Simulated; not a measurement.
# CH₄BClSi: a few dozen steps of dynamics

Aim: follow CH₄BClSi for 50 steps at constant energy (500 K) and see how far bonds stretch and how energy moves between motion and potential.

Method: r2SCAN/def2-SVP with D3(BJ) with three-body dispersion; program: unnamed code, Gaussian basis.

## 1. The relaxed structure

The geometry comes from an earlier relaxation with PBE0-D4 in a triple-zeta def2 set; it is a stationary point, not always the lowest conformer.

SMILES `ClB1C[SiH2]1`, 8 atoms, charge 0, spin multiplicity 1.

Atoms are counted from 1 here; the program's logs count them from 0.

Bond lengths: Cl1–B2 1.726 Å, B2–C3 1.512 Å, B2–Si4 1.928 Å, C3–Si4 1.958 Å, C3–H5 1.094 Å, C3–H6 1.088 Å, Si4–H7 1.480 Å, Si4–H8 1.484 Å. Angles: Cl1–B2–C3 134.9°, Cl1–B2–Si4 146.0°, C3–B2–Si4 68.1°, B2–C3–Si4 66.1°, B2–C3–H5 116.4°, B2–C3–H6 124.4°, Si4–C3–H5 95.4°, Si4–C3–H6 134.9°, H5–C3–H6 111.6°, B2–Si4–C3 45.8°, B2–Si4–H7 125.6°, B2–Si4–H8 121.7°, C3–Si4–H7 108.5°, C3–Si4–H8 122.6°, H7–Si4–H8 112.3°.

Coordinates:

```xyz
8
charge 0, multiplicity 1
Cl   -2.5998    0.9438    0.0666
B    -0.9759    0.4463   -0.2406
C     0.3720    0.7662    0.3663
Si    0.2418   -1.0430   -0.3702
H     1.1490    1.1036   -0.3267
H     0.5144    1.1815    1.3614
H     1.2935   -1.2090   -1.3982
H     0.0971   -2.2464    0.4858
```

## 2. Dynamics

File in.yaml:

```yaml
crystal:
  periodic: [false, false, false]
  atoms:
    - {symbol: Cl, position_ang: [-2.599800, 0.943767, 0.066621]}
    - {symbol: B, position_ang: [-0.975875, 0.446348, -0.240634]}
    - {symbol: C, position_ang: [0.372013, 0.766173, 0.366250]}
    - {symbol: Si, position_ang: [0.241811, -1.043001, -0.370238]}
    - {symbol: H, position_ang: [1.149032, 1.103601, -0.326701]}
    - {symbol: H, position_ang: [0.514411, 1.181482, 1.361411]}
    - {symbol: H, position_ang: [1.293466, -1.208976, -1.398157]}
    - {symbol: H, position_ang: [0.097139, -2.246392, 0.485849]}
basis:
  gaussian: {orbitals: def2-SVP}
hamiltonian: {xc: {name: r2SCAN}, dispersion: d3bjatm}
md: {timestep: 1 fs, n_steps: 50, ensemble: nve, temperature: 500, initial_velocities: maxwell_boltzmann, seed: 355}
```

Command:

```console
dft run in.yaml --threads 2 --pin off --events-out ev --progress --plain --max-ram 4352MiB
```

Output, cut to the lines that bear on the results:

```text
Functional definition: r2SCAN
  name "r2SCAN"
  cite "Furness, Kaplan, Ning, Perdew & Sun, J. Phys. Chem. Lett. 11, 8208 (2020) doi:10.1021/acs.jpclett.0c02405"
  cite "Furness, Kaplan, Ning, Perdew & Sun, J. Phys. Chem. Lett. 11, 9248 (2020) doi:10.1021/acs.jpclett.0c03077"
  parent r2scan
[...]
935 factors; their error is unknown
[...]
mean field -22167.79513425 eV, -814.6514453126 hartree, gradient 4.2e-5 eV, S^2 0.000000; 0 other end points of the search recorded, 0 dependent functions left out
[...]
reference -22167.79514299 eV, -814.6514456336 hartree; 23, 23 occupied and 61, 61 virtual orbitals, 935 factors
md step     0: t =     0.00 fs  T =   500.0 K  F+E_penalty+E_count = -22167.84352739 eV  E_kin = 0.387780 eV  conserved = -22167.45574739 eV  (28 SCF iters)
[...]
md step    12: t =    12.00 fs  T =   140.3 K  F+E_penalty+E_count = -22167.55924590 eV  E_kin = 0.108817 eV  conserved = -22167.45042879 eV  (31 SCF iters, 3 dispersion substeps)
[...]
md step    24: t =    24.00 fs  T =   362.2 K  F+E_penalty+E_count = -22167.73264626 eV  E_kin = 0.280931 eV  conserved = -22167.45171550 eV  (31 SCF iters, 3 dispersion substeps)
[...]
md step    36: t =    36.00 fs  T =   173.4 K  F+E_penalty+E_count = -22167.58258371 eV  E_kin = 0.134492 eV  conserved = -22167.44809145 eV  (32 SCF iters, 3 dispersion substeps)
[...]
md step    48: t =    48.00 fs  T =   201.7 K  F+E_penalty+E_count = -22167.60578877 eV  E_kin = 0.156466 eV  conserved = -22167.44932271 eV  (31 SCF iters, 3 dispersion substeps)
[...]
md step    49: t =    49.00 fs  T =   232.1 K  F+E_penalty+E_count = -22167.63174998 eV  E_kin = 0.180021 eV  conserved = -22167.45172873 eV  (31 SCF iters, 3 dispersion substeps)
[...]
md step    50: t =    50.00 fs  T =   249.3 K  F+E_penalty+E_count = -22167.64671801 eV  E_kin = 0.193385 eV  conserved = -22167.45333254 eV  (29 SCF iters, 3 dispersion substeps)
Total energy: -22167.64672691 eV, -814.6459914432 hartree
Atom 0 at    -2.647007     0.981526     0.045554 Å, force     0.204046    -0.056005     0.092115 eV/Å
Atom 1 at    -1.011926     0.409034    -0.119225 Å, force     0.103349    -0.174278    -0.261575 eV/Å
Atom 2 at     0.401817     0.732247     0.345772 Å, force     0.055050    -0.020777     0.698265 eV/Å
Atom 3 at     0.283937    -1.063172    -0.383492 Å, force     0.770778    -0.356511    -0.432634 eV/Å
Atom 4 at     1.140354     1.205989    -0.295154 Å, force     0.095640     0.478963    -0.398448 eV/Å
Atom 5 at     0.619495     0.975297     1.409746 Å, force    -0.163462     0.008844    -0.363189 eV/Å
Atom 6 at     1.226061    -1.243108    -1.635596 Å, force    -0.782637     0.219756     1.024872 eV/Å
Atom 7 at     0.586108    -2.069974     0.695601 Å, force    -0.282763    -0.099992    -0.359404 eV/Å
Dipole moment:     0.164542     0.074012     0.050145 e Å
```

It took 1.7 min on 2 threads of Arm Neoverse V2, shared host.

## 3. The trajectory

Every 4 steps, with energies from the start:

```tsv
time (fs)	T (K)	potential (meV)	conserved (meV)	Si4–H7 (Å)
0.0	500	0.0	0.00	1.480
4.0	273	183.4	7.36	1.575
8.0	231	214.9	5.94	1.509
12.0	140	284.3	5.32	1.414
16.0	206	231.6	3.65	1.506
20.0	199	241.6	8.46	1.571
24.0	362	110.9	4.03	1.475
28.0	369	104.0	2.40	1.426
32.0	285	170.7	4.15	1.539
36.0	173	260.9	7.66	1.556
40.0	236	207.7	2.79	1.444
44.0	274	176.5	1.37	1.454
48.0	202	237.7	6.42	1.568
```

Positions (Å) and forces (eV/Å) at 50.0 fs:

```xyz
8

Cl   -2.647    0.982    0.046    0.204   -0.056    0.092
B    -1.012    0.409   -0.119    0.103   -0.174   -0.262
C     0.402    0.732    0.346    0.055   -0.021    0.698
Si    0.284   -1.063   -0.383    0.771   -0.357   -0.433
H     1.140    1.206   -0.295    0.096    0.479   -0.398
H     0.619    0.975    1.410   -0.163    0.009   -0.363
H     1.226   -1.243   -1.636   -0.783    0.220    1.025
H     0.586   -2.070    0.696   -0.283   -0.100   -0.359
```

## 4. Results

```
                              quantity                          value
                                length             50 steps of 1.0 fs
     temperature, first and last frame                     500, 249 K
              temperature, second half  mean 256 K, from 155 to 369 K
                swing of the potential                        312 meV
largest change of the conserved energy                       8.58 meV
                       range of Si4–H7               1.414 to 1.578 Å
```

In words: The temperature starts at 500 K and ranges from 106 to 500 K; in so small a system it swings widely. The conserved energy moves by 8.58 meV, 2.7 % of the potential's swing, so the step is short enough for this stretch. Si4–H7 swings most, by 0.16 Å; no bond breaks. A run of 50 fs gives no averages.
